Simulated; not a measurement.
**C6H9FO6Si: one molecule under many settings**

How do the results and run time of C6H9FO6Si respond when the settings are drawn wide?

Computed with an electronic-structure code, Gaussian basis. Level: the settings change from run to run.

**1. The relaxed structure**

The geometry comes from an earlier relaxation with PBE0-D4 in a triple-zeta def2 set; it is a stationary point, not always the lowest conformer.

SMILES `CC(=O)O[Si](F)(OC(C)=O)OC(C)=O`, 23 atoms, charge 0, spin multiplicity 1.

Atoms are counted from 1 here; the program's logs count them from 0.

Bond lengths: C1–C2 1.492 Å, C1–H15 1.092 Å, C1–H16 1.092 Å, C1–H17 1.087 Å, C2–O3 1.197 Å, C2–O4 1.357 Å, O4–Si5 1.641 Å, Si5–F6 1.569 Å, Si5–O7 1.640 Å, Si5–O11 1.639 Å, O7–C8 1.357 Å, C8–C9 1.492 Å, C8–O10 1.197 Å, C9–H18 1.087 Å, C9–H19 1.092 Å, C9–H20 1.092 Å, O11–C12 1.353 Å, C12–C13 1.489 Å and more. Angles: C2–C1–H15 109.7°, C2–C1–H16 109.2°, C2–C1–H17 109.9°, H15–C1–H16 107.2°, H15–C1–H17 110.5°, H16–C1–H17 110.3°, C1–C2–O3 126.3°, C1–C2–O4 111.6°, O3–C2–O4 122.2°, C2–O4–Si5 124.3°, O4–Si5–F6 109.9°, O4–Si5–O7 101.5°, O4–Si5–O11 115.1°, F6–Si5–O7 109.8°, F6–Si5–O11 105.4°, O7–Si5–O11 115.1°, Si5–O7–C8 124.6°, O7–C8–C9 111.5° and more.

Coordinates:

```
atom    x (Å)    y (Å)    z (Å)
  C1  -3.0061   0.7434   2.2923
  C2  -2.1127   1.1940   1.1862
  O3  -2.4324   1.8603   0.2449
  O4  -0.8429   0.7469   1.3572
 Si5   0.3690   0.9701   0.2739
  F6   0.8761   2.4539   0.3371
  O7   1.5226  -0.0378   0.8605
  C8   2.6280  -0.4260   0.1759
  C9   3.4159  -1.4382   0.9371
 O10   2.8952   0.0114  -0.9055
 O11  -0.0444   0.7175  -1.2915
 C12  -0.5070  -0.4736  -1.7350
 C13  -0.7910  -0.4486  -3.1969
 O14  -0.6524  -1.4082  -0.9967
 H15  -2.6026   1.0769   3.2502
 H16  -3.0283  -0.3482   2.3134
 H17  -4.0074   1.1385   2.1438
 H18   4.3100  -1.7061   0.3806
 H19   2.7958  -2.3210   1.1061
 H20   3.6817  -1.0373   1.9168
 H21  -1.5193   0.3364  -3.4096
 H22   0.1244  -0.1959  -3.7358
 H23  -1.1675  -1.4155  -3.5196
```

**2. wB97/def2-TZVP**

Contents of in.yaml:

```yaml
crystal:
  periodic: [false, false, false]
  atoms:
    - {symbol: C, position_ang: [-3.006080, 0.743378, 2.292345]}
    - {symbol: C, position_ang: [-2.112726, 1.193973, 1.186197]}
    - {symbol: O, position_ang: [-2.432403, 1.860252, 0.244911]}
    - {symbol: O, position_ang: [-0.842942, 0.746919, 1.357239]}
    - {symbol: Si, position_ang: [0.369017, 0.970113, 0.273865]}
    - {symbol: F, position_ang: [0.876081, 2.453875, 0.337057]}
    - {symbol: O, position_ang: [1.522619, -0.037789, 0.860509]}
    - {symbol: C, position_ang: [2.628000, -0.425952, 0.175936]}
    - {symbol: C, position_ang: [3.415883, -1.438155, 0.937051]}
    - {symbol: O, position_ang: [2.895163, 0.011448, -0.905451]}
    - {symbol: O, position_ang: [-0.044390, 0.717509, -1.291469]}
    - {symbol: C, position_ang: [-0.507018, -0.473630, -1.734963]}
    - {symbol: C, position_ang: [-0.790975, -0.448586, -3.196866]}
    - {symbol: O, position_ang: [-0.652366, -1.408189, -0.996740]}
    - {symbol: H, position_ang: [-2.602591, 1.076917, 3.250163]}
    - {symbol: H, position_ang: [-3.028279, -0.348190, 2.313375]}
    - {symbol: H, position_ang: [-4.007388, 1.138547, 2.143755]}
    - {symbol: H, position_ang: [4.310034, -1.706062, 0.380641]}
    - {symbol: H, position_ang: [2.795837, -2.321041, 1.106091]}
    - {symbol: H, position_ang: [3.681748, -1.037254, 1.916848]}
    - {symbol: H, position_ang: [-1.519325, 0.336391, -3.409596]}
    - {symbol: H, position_ang: [0.124381, -0.195884, -3.735798]}
    - {symbol: H, position_ang: [-1.167478, -1.415489, -3.519600]}
basis:
  gaussian: {orbitals: def2-TZVP}
hamiltonian: {xc: {name: wB97}}
```

On the command line:

```console
$ dft run in.yaml --threads 11 --pin off --events-out ev --progress --plain --max-ram 174080MiB --backend cuda --devices 0, --max-vram 75GiB
```

Log:

```text
Functional definition: wB97
  name "wB97"
  cite "Chai & Head-Gordon, J. Chem. Phys. 128, 084106 (2008) doi:10.1063/1.2834918"
  cite "Becke, J. Chem. Phys. 107, 8554 (1997) doi:10.1063/1.475007"
  parameter omega = 0.4/bohr
  parameter cx1 = 1.13116
  parameter cx2 = -2.74915
  parameter cx3 = 12.0900
  parameter cx4 = -5.71642
  parameter css1 = -2.55352
  parameter css2 = 11.8926
  parameter css3 = -26.9452
  parameter css4 = 17.0927
  parameter cos1 = 3.99051
  parameter cos2 = -17.0066
  parameter cos3 = 1.07292
  parameter cos4 = 8.88211
  # The coefficients of nought are those of the uniform gas.
  exchange = spin_sum(e_x_unif_sr(omega)*poly(b97_u_x, 1, cx1, cx2, cx3, cx4)) + exact_x_lr(omega)
  correlation = spin_sum(e_c_pw_same_spin*poly(b97_u_same, 1, css1, css2, css3, css4))
      + integral(e_c_pw_opposite_spin*poly(b97_u_opposite, 1, cos1, cos2, cos3, cos4))
2790 factors; their error is unknown
856 factors; integrals over basis functions are off by at most 1.7e-5 eV
mean field evaluation 1: about -29242.6130 eV, gradient 9.9e1 eV
mean field evaluation 2: about -29244.1522 eV, gradient 1.0e2 eV
mean field evaluation 4: about -29258.3732 eV, gradient 5.1e0 eV
mean field evaluation 8: about -29258.4252 eV, gradient 4.2e-1 eV
mean field evaluation 16: about -29258.3619 eV, gradient 1.5e-3 eV
mean field -29258.36187484 eV, -1075.2249668703 hartree, gradient 3.0e-5 eV, S^2 0.000000; 0 other end points of the search recorded, 0 dependent functions left out
reference -29258.36185860 eV, -1075.2249662735 hartree; 58, 58 occupied and 436, 436 virtual orbitals, 2790 factors
Total energy: -29258.36185860 eV, -1075.2249662735 hartree
```

Wall time 3.2 s (1 × H100 with 11 threads of AMD EPYC 7R13, shared host); peak host memory 1.2 GiB.

**3. wB97M-V/6-31++G****

This run has charge +1, multiplicity 2, atoms shaken by 0.08 Å.

Contents of in.yaml:

```yaml
crystal:
  periodic: [false, false, false]
  atoms:
    - {symbol: C, position_ang: [-2.956167, 0.857492, 2.258420]}
    - {symbol: C, position_ang: [-2.035391, 1.299275, 1.004884]}
    - {symbol: O, position_ang: [-2.382910, 1.683996, 0.197567]}
    - {symbol: O, position_ang: [-0.896150, 0.640812, 1.409615]}
    - {symbol: Si, position_ang: [0.253012, 0.772905, 0.265079]}
    - {symbol: F, position_ang: [0.925774, 2.493705, 0.279827]}
    - {symbol: O, position_ang: [1.587226, 0.015428, 0.722619]}
    - {symbol: C, position_ang: [2.489744, -0.478033, 0.237167]}
    - {symbol: C, position_ang: [3.555600, -1.545828, 0.831272]}
    - {symbol: O, position_ang: [2.911168, 0.178418, -0.844520]}
    - {symbol: O, position_ang: [-0.026764, 0.739854, -1.168111]}
    - {symbol: C, position_ang: [-0.478817, -0.361929, -1.728501]}
    - {symbol: C, position_ang: [-0.787125, -0.554614, -3.148270]}
    - {symbol: O, position_ang: [-0.811092, -1.420384, -0.976885]}
    - {symbol: H, position_ang: [-2.668456, 1.129821, 3.346868]}
    - {symbol: H, position_ang: [-3.018494, -0.425374, 2.368179]}
    - {symbol: H, position_ang: [-4.066282, 1.074673, 2.098890]}
    - {symbol: H, position_ang: [4.271285, -1.738250, 0.367597]}
    - {symbol: H, position_ang: [2.882987, -2.235876, 0.982248]}
    - {symbol: H, position_ang: [3.746123, -0.981870, 1.993560]}
    - {symbol: H, position_ang: [-1.510199, 0.448519, -3.329681]}
    - {symbol: H, position_ang: [0.257186, -0.214551, -3.914405]}
    - {symbol: H, position_ang: [-1.207716, -1.477878, -3.455785]}
basis:
  gaussian: {orbitals: "6-31++G**"}
total_charge: 1
magnetization: {spin_polarized: true, initial_magnetization: 1}
hamiltonian: {xc: {name: wB97M-V}}
```

Launched as before.

Log:

```text
Functional definition: wB97M-V
  name "wB97M-V"
  cite "Mardirossian & Head-Gordon, J. Chem. Phys. 144, 214110 (2016) doi:10.1063/1.4952647"
  cite "Becke, J. Chem. Phys. 107, 8554 (1997) doi:10.1063/1.475007"
  cite "Vydrov & Van Voorhis, J. Chem. Phys. 133, 244103 (2010) doi:10.1063/1.3521275"
  # Of w^i u^j: cxij and so on, Table III.
  parameter omega = 0.3/bohr
  parameter cx = 0.15
  parameter cx01 = 1.007
  parameter cx10 = 0.259
  parameter css00 = 0.443
  parameter css04 = -1.437
  parameter css10 = -4.535
  parameter css20 = -3.390
  parameter css43 = 4.278
  parameter cos00 = 1.000
  parameter cos10 = 1.358
  parameter cos20 = 2.924
  parameter cos21 = -8.812
  parameter cos60 = -1.390
  parameter cos61 = 9.142
  parameter b = 6.0
  parameter c = 0.01
  gx(w, u) = 1 - cx + cx01*u + cx10*w
  gss(w, u) = css00 + css04*u^4 + css10*w + css20*w^2 + css43*w^4*u^3
  gos(w, u) = cos00 + cos10*w + (cos20 + cos21*u)*w^2 + (cos60 + cos61*u)*w^6
  exchange = spin_sum(e_x_unif_sr(omega)*gx(b97_w, b97_u_x)) + cx*exact_x_sr(omega) + exact_x_lr(omega)
  correlation = spin_sum(e_c_pw_mod_same_spin*gss(b97_w, b97_u_same))
      + integral(e_c_pw_mod_opposite_spin*gos(b97_w_opposite, b97_u_opposite)) + vv10(b, c)
3013 factors; their error is unknown
756 factors; integrals over basis functions are off by at most 1.4e-5 eV
mean field evaluation 1: about -29201.4245 eV, gradient 7.5e1 eV
mean field evaluation 2: about -29201.7082 eV, gradient 7.9e1 eV
mean field evaluation 4: about -29222.2062 eV, gradient 4.0e0 eV
mean field evaluation 8: about -29222.4189 eV, gradient 2.9e-1 eV
mean field evaluation 16: about -29222.3657 eV, gradient 9.6e-3 eV
mean field evaluation 32: about -29222.3657 eV, gradient 4.3e-5 eV
mean field -29222.36569207 eV, -1073.9021315527 hartree, gradient 4.3e-5 eV, S^2 0.755216; 2 other end points of the search recorded, 0 dependent functions left out
reference -29222.36584909 eV, -1073.9021373232 hartree; 58, 57 occupied and 266, 267 virtual orbitals, 3013 factors
Total energy: -29222.36584909 eV, -1073.9021373232 hartree
```

Wall time 7 s (1 × H100 with 11 threads of AMD EPYC 7R13, shared host); peak host memory 1.6 GiB.

⟨S²⟩ 0.755.

**4. LC-wPBE/cc-pVTZ-DK**

Set apart from the defaults: the search for lower states set to off.

Contents of in.yaml:

```yaml
crystal:
  periodic: [false, false, false]
  atoms:
    - {symbol: C, position_ang: [-3.006080, 0.743378, 2.292345]}
    - {symbol: C, position_ang: [-2.112726, 1.193973, 1.186197]}
    - {symbol: O, position_ang: [-2.432403, 1.860252, 0.244911]}
    - {symbol: O, position_ang: [-0.842942, 0.746919, 1.357239]}
    - {symbol: Si, position_ang: [0.369017, 0.970113, 0.273865]}
    - {symbol: F, position_ang: [0.876081, 2.453875, 0.337057]}
    - {symbol: O, position_ang: [1.522619, -0.037789, 0.860509]}
    - {symbol: C, position_ang: [2.628000, -0.425952, 0.175936]}
    - {symbol: C, position_ang: [3.415883, -1.438155, 0.937051]}
    - {symbol: O, position_ang: [2.895163, 0.011448, -0.905451]}
    - {symbol: O, position_ang: [-0.044390, 0.717509, -1.291469]}
    - {symbol: C, position_ang: [-0.507018, -0.473630, -1.734963]}
    - {symbol: C, position_ang: [-0.790975, -0.448586, -3.196866]}
    - {symbol: O, position_ang: [-0.652366, -1.408189, -0.996740]}
    - {symbol: H, position_ang: [-2.602591, 1.076917, 3.250163]}
    - {symbol: H, position_ang: [-3.028279, -0.348190, 2.313375]}
    - {symbol: H, position_ang: [-4.007388, 1.138547, 2.143755]}
    - {symbol: H, position_ang: [4.310034, -1.706062, 0.380641]}
    - {symbol: H, position_ang: [2.795837, -2.321041, 1.106091]}
    - {symbol: H, position_ang: [3.681748, -1.037254, 1.916848]}
    - {symbol: H, position_ang: [-1.519325, 0.336391, -3.409596]}
    - {symbol: H, position_ang: [0.124381, -0.195884, -3.735798]}
    - {symbol: H, position_ang: [-1.167478, -1.415489, -3.519600]}
basis:
  gaussian: {orbitals: cc-pVTZ-DK}
hamiltonian: {xc: {name: LC-wPBE}}
scf: {lower_state_search: off}
output: {forces: true}
```

Launched as before.

Log:

```text
Functional definition: LC-wPBE
  name "LC-wPBE"
  cite "Vydrov & Scuseria, J. Chem. Phys. 125, 234109 (2006) doi:10.1063/1.2409292"
  cite "Heyd & Scuseria, J. Chem. Phys. 120, 7274 (2004) doi:10.1063/1.1668634"
  cite "Ernzerhof & Perdew, J. Chem. Phys. 109, 3313 (1998) doi:10.1063/1.476928"
  cite "Perdew, Burke & Ernzerhof, Phys. Rev. Lett. 77, 3865 (1996) doi:10.1103/PhysRevLett.77.3865"
  parent pbe
  parameter omega = 0.4/bohr
  exchange = pbe_x_sr(omega) + exact_x_lr(omega)
  correlation = pbe_c
these checks for a lower state are left out or cut short: stability, starts, cluster_reference, orbital_swaps, neighbouring_geometries, increment
2947 factors; their error is unknown
870 factors; integrals over basis functions are off by at most 2.0e-5 eV
mean field evaluation 1: about -29259.2307 eV, gradient 1.0e2 eV
mean field evaluation 2: about -29259.8257 eV, gradient 1.1e2 eV
mean field evaluation 4: about -29275.4375 eV, gradient 5.3e0 eV
mean field evaluation 8: about -29275.4802 eV, gradient 4.0e-1 eV
mean field evaluation 16: about -29275.3801 eV, gradient 1.3e-3 eV
mean field -29275.38006240 eV, -1075.8503737280 hartree, gradient 6.9e-6 eV, S^2 0.000000; 0 other end points of the search recorded, 0 dependent functions left out
the calculation of the forces begins
reference -29275.38006241 eV, -1075.8503737283 hartree; 58, 58 occupied and 492, 492 virtual orbitals, 2947 factors
Total energy: -29275.38006241 eV, -1075.8503737283 hartree
Relativity: scalar
Atom 0 at    -3.006080     0.743378     2.292345 Å, force    -0.042926    -0.045834     0.089230 eV/Å
Atom 1 at    -2.112726     1.193973     1.186197 Å, force    -0.011463     0.022562    -0.029904 eV/Å
Atom 2 at    -2.432403     1.860252     0.244911 Å, force     0.060425    -0.061579     0.087899 eV/Å
Atom 3 at    -0.842942     0.746919     1.357239 Å, force    -0.172401     0.001136     0.091081 eV/Å
Atom 4 at     0.369017     0.970113     0.273865 Å, force    -0.098756    -0.268417    -0.041165 eV/Å
Atom 5 at     0.876081     2.453875     0.337057 Å, force     0.140618     0.413673     0.015831 eV/Å
Atom 6 at     1.522619    -0.037789     0.860509 Å, force     0.161323    -0.108704     0.021798 eV/Å
Atom 7 at     2.628000    -0.425952     0.175936 Å, force     0.007478     0.009922    -0.035067 eV/Å
Atom 8 at     3.415883    -1.438155     0.937051 Å, force     0.038056    -0.071389     0.073796 eV/Å
Atom 9 at     2.895163     0.011448    -0.905451 Å, force    -0.045044    -0.021651     0.110975 eV/Å
Atom 10 at    -0.044390     0.717509    -1.291469 Å, force    -0.061984    -0.075023    -0.166274 eV/Å
Atom 11 at    -0.507018    -0.473630    -1.734963 Å, force     0.000694    -0.027113     0.027322 eV/Å
Atom 12 at    -0.790975    -0.448586    -3.196866 Å, force    -0.013072     0.027804    -0.110194 eV/Å
Atom 13 at    -0.652366    -1.408189    -0.996740 Å, force     0.022669     0.107899    -0.053120 eV/Å
Atom 14 at    -2.602591     1.076917     3.250163 Å, force    -0.029312    -0.012281    -0.090087 eV/Å
Atom 15 at    -3.028279    -0.348190     2.313375 Å, force     0.002392     0.096521    -0.019828 eV/Å
Atom 16 at    -4.007388     1.138547     2.143755 Å, force     0.061069    -0.020375     0.004266 eV/Å
Atom 17 at     4.310034    -1.706062     0.380641 Å, force    -0.054336     0.019949     0.029117 eV/Å
Atom 18 at     2.795837    -2.321041     1.106091 Å, force     0.047740     0.080713    -0.031702 eV/Å
Atom 19 at     3.681748    -1.037254     1.916848 Å, force    -0.019830    -0.017557    -0.091654 eV/Å
Atom 20 at    -1.519325     0.336391    -3.409596 Å, force     0.055040    -0.073285     0.033863 eV/Å
Atom 21 at     0.124381    -0.195884    -3.735798 Å, force    -0.071139    -0.032559     0.059418 eV/Å
Atom 22 at    -1.167478    -1.415489    -3.519600 Å, force     0.022759     0.055586     0.024399 eV/Å
Dipole moment:    -0.073367    -0.425210     0.340425 e Å
Checks for a lower state left out: stability, starts, cluster_reference, orbital_swaps, neighbouring_geometries, increment
```

It took 3.7 s on 1 × H100 with 11 threads of AMD EPYC 7R13, shared host; peak host memory 1.2 GiB.

Largest force 0.437 eV/Å, dipole 2.64 D.

**5. r2SCAN/aug-cc-pVDZ**

in.yaml: that of step 4 with these lines changed.

```diff
@@ -27,5 +27,3 @@
 basis:
-  gaussian: {orbitals: cc-pVTZ-DK}
-hamiltonian: {xc: {name: LC-wPBE}}
-scf: {lower_state_search: off}
-output: {forces: true}
+  gaussian: {orbitals: aug-cc-pVDZ}
+hamiltonian: {xc: {name: r2SCAN}}
```

Same command.

Log:

```text
Functional definition: r2SCAN
  name "r2SCAN"
  cite "Furness, Kaplan, Ning, Perdew & Sun, J. Phys. Chem. Lett. 11, 8208 (2020) doi:10.1021/acs.jpclett.0c02405"
  cite "Furness, Kaplan, Ning, Perdew & Sun, J. Phys. Chem. Lett. 11, 9248 (2020) doi:10.1021/acs.jpclett.0c03077"
  parent r2scan
  parameter k0 = 0.174
  parameter k1 = 0.065
  parameter a1 = 4.9479
  exchange = r2scan_x(k0 = k0, k1 = k1, a1 = a1)
  correlation = r2scan_c
3469 factors; their error is unknown
mean field evaluation 1: about -29215.6509 eV, gradient 1.2e2 eV
mean field evaluation 2: about -29192.5623 eV, gradient 1.6e2 eV
mean field evaluation 4: about -29243.3016 eV, gradient 1.2e1 eV
mean field evaluation 8: about -29243.5407 eV, gradient 2.5e-1 eV
mean field evaluation 16: about -29243.4287 eV, gradient 1.7e-3 eV
mean field -29243.42867648 eV, -1074.6761819526 hartree, gradient 5.3e-5 eV, S^2 0.000000; 0 other end points of the search recorded, 0 dependent functions left out
reference -29243.42872288 eV, -1074.6761836581 hartree; 58, 58 occupied and 349, 349 virtual orbitals, 3469 factors
Total energy: -29243.42872288 eV, -1074.6761836581 hartree
```

Wall time 3.1 s (1 × H100 with 11 threads of AMD EPYC 7R13, shared host); peak host memory 1 GiB.

**6. wB97/aug-cc-pVDZ**

Set apart from the defaults: coordinates scaled by 1.25, the search for lower states set to full.

Contents of in.yaml:

```yaml
crystal:
  periodic: [false, false, false]
  atoms:
    - {symbol: C, position_ang: [-3.757600, 0.929223, 2.865431]}
    - {symbol: C, position_ang: [-2.640907, 1.492467, 1.482746]}
    - {symbol: O, position_ang: [-3.040504, 2.325315, 0.306139]}
    - {symbol: O, position_ang: [-1.053677, 0.933649, 1.696548]}
    - {symbol: Si, position_ang: [0.461271, 1.212641, 0.342331]}
    - {symbol: F, position_ang: [1.095101, 3.067344, 0.421321]}
    - {symbol: O, position_ang: [1.903273, -0.047236, 1.075636]}
    - {symbol: C, position_ang: [3.285000, -0.532439, 0.219920]}
    - {symbol: C, position_ang: [4.269854, -1.797694, 1.171313]}
    - {symbol: O, position_ang: [3.618953, 0.014310, -1.131814]}
    - {symbol: O, position_ang: [-0.055488, 0.896886, -1.614336]}
    - {symbol: C, position_ang: [-0.633772, -0.592037, -2.168704]}
    - {symbol: C, position_ang: [-0.988719, -0.560733, -3.996082]}
    - {symbol: O, position_ang: [-0.815458, -1.760237, -1.245925]}
    - {symbol: H, position_ang: [-3.253238, 1.346146, 4.062704]}
    - {symbol: H, position_ang: [-3.785348, -0.435237, 2.891719]}
    - {symbol: H, position_ang: [-5.009235, 1.423183, 2.679693]}
    - {symbol: H, position_ang: [5.387543, -2.132578, 0.475801]}
    - {symbol: H, position_ang: [3.494797, -2.901301, 1.382613]}
    - {symbol: H, position_ang: [4.602184, -1.296567, 2.396060]}
    - {symbol: H, position_ang: [-1.899156, 0.420489, -4.261996]}
    - {symbol: H, position_ang: [0.155476, -0.244855, -4.669748]}
    - {symbol: H, position_ang: [-1.459348, -1.769361, -4.399500]}
basis:
  gaussian: {orbitals: aug-cc-pVDZ}
hamiltonian: {xc: {name: wB97}}
scf: {lower_state_search: full}
output: {forces: true}
```

Same command.

Log:

```text
Functional definition: wB97
  name "wB97"
  cite "Chai & Head-Gordon, J. Chem. Phys. 128, 084106 (2008) doi:10.1063/1.2834918"
  cite "Becke, J. Chem. Phys. 107, 8554 (1997) doi:10.1063/1.475007"
  parameter omega = 0.4/bohr
  parameter cx1 = 1.13116
  parameter cx2 = -2.74915
  parameter cx3 = 12.0900
  parameter cx4 = -5.71642
  parameter css1 = -2.55352
  parameter css2 = 11.8926
  parameter css3 = -26.9452
  parameter css4 = 17.0927
  parameter cos1 = 3.99051
  parameter cos2 = -17.0066
  parameter cos3 = 1.07292
  parameter cos4 = 8.88211
  # The coefficients of nought are those of the uniform gas.
  exchange = spin_sum(e_x_unif_sr(omega)*poly(b97_u_x, 1, cx1, cx2, cx3, cx4)) + exact_x_lr(omega)
  correlation = spin_sum(e_c_pw_same_spin*poly(b97_u_same, 1, css1, css2, css3, css4))
      + integral(e_c_pw_opposite_spin*poly(b97_u_opposite, 1, cos1, cos2, cos3, cos4))
3469 factors; their error is unknown
1861 factors; integrals over basis functions are off by at most 1.8e-5 eV
mean field evaluation 1: about -29200.0498 eV, gradient 1.1e2 eV
mean field evaluation 2: about -29156.7426 eV, gradient 1.9e2 eV
mean field evaluation 4: about -29223.7471 eV, gradient 1.2e1 eV
mean field evaluation 8: about -29224.0558 eV, gradient 3.7e-1 eV
mean field evaluation 16: about -29223.8762 eV, gradient 8.9e-3 eV
mean field -29223.87622274 eV, -1073.9576425309 hartree, gradient 7.2e-5 eV, S^2 0.000000; 0 other end points of the search recorded, 0 dependent functions left out
the calculation of the forces begins
reference -29223.87618874 eV, -1073.9576412814 hartree; 58, 58 occupied and 349, 349 virtual orbitals, 3469 factors
Total energy: -29223.87618874 eV, -1073.9576412814 hartree
Atom 0 at    -3.757600     0.929223     2.865431 Å, force     0.002879    -0.513391     0.726805 eV/Å
Atom 1 at    -2.640907     1.492467     1.482746 Å, force    -0.733841     3.517194    -5.521040 eV/Å
Atom 2 at    -3.040504     2.325315     0.306139 Å, force     3.272920    -6.562793     9.209775 eV/Å
Atom 3 at    -1.053677     0.933649     1.696548 Å, force    -1.730037     2.022033    -2.876506 eV/Å
Atom 4 at     0.461271     1.212641     0.342331 Å, force     0.019965     0.206944    -0.308800 eV/Å
Atom 5 at     1.095101     3.067344     0.421321 Å, force    -1.699991    -4.954580    -0.242481 eV/Å
Atom 6 at     1.903273    -0.047236     1.075636 Å, force     1.307710     0.841728    -3.550193 eV/Å
Atom 7 at     3.285000    -0.532439     0.219920 Å, force     0.514951     2.931962    -5.882033 eV/Å
Atom 8 at     4.269854    -1.797694     1.171313 Å, force    -0.036116    -0.488364     0.743936 eV/Å
Atom 9 at     3.618953     0.014310    -1.131814 Å, force    -2.742108    -4.227738    10.638999 eV/Å
Atom 10 at    -0.055488     0.896886    -1.614336 Å, force    -0.751124    -3.691858     1.793083 eV/Å
Atom 11 at    -0.633772    -0.592037    -2.168704 Å, force    -0.352497    -4.248225     4.809420 eV/Å
Atom 12 at    -0.988719    -0.560733    -3.996082 Å, force     0.058121     0.563812    -0.668589 eV/Å
Atom 13 at    -0.815458    -1.760237    -1.245925 Å, force     1.456182     9.138215    -7.044602 eV/Å
Atom 14 at    -3.253238     1.346146     4.062704 Å, force    -1.550990    -1.286410    -4.327904 eV/Å
Atom 15 at    -3.785348    -0.435237     2.891719 Å, force     0.255115     4.753069    -0.353449 eV/Å
Atom 16 at    -5.009235     1.423183     2.679693 Å, force     4.546815    -1.563740     0.329473 eV/Å
Atom 17 at     5.387543    -2.132578     0.475801 Å, force    -4.053228     1.438497     2.175068 eV/Å
Atom 18 at     3.494797    -2.901301     1.382613 Å, force     2.488452     3.968187    -0.919706 eV/Å
Atom 19 at     4.602184    -1.296567     2.396060 Å, force    -1.266120    -1.473788    -4.361082 eV/Å
Atom 20 at    -1.899156     0.420489    -4.261996 Å, force     3.135977    -3.384927     1.227233 eV/Å
Atom 21 at     0.155476    -0.244855    -4.669748 Å, force    -3.835697    -1.126602     2.610247 eV/Å
Atom 22 at    -1.459348    -1.769361    -4.399500 Å, force     1.692664     4.140774     1.792347 eV/Å
Dipole moment:    -0.217769    -0.893928     0.389132 e Å
```

Wall time 3.7 s (1 × H100 with 11 threads of AMD EPYC 7R13, shared host); peak host memory 1.2 GiB.

Largest force 11.773 eV/Å, dipole 4.80 D.

[end of part 1 of 2]
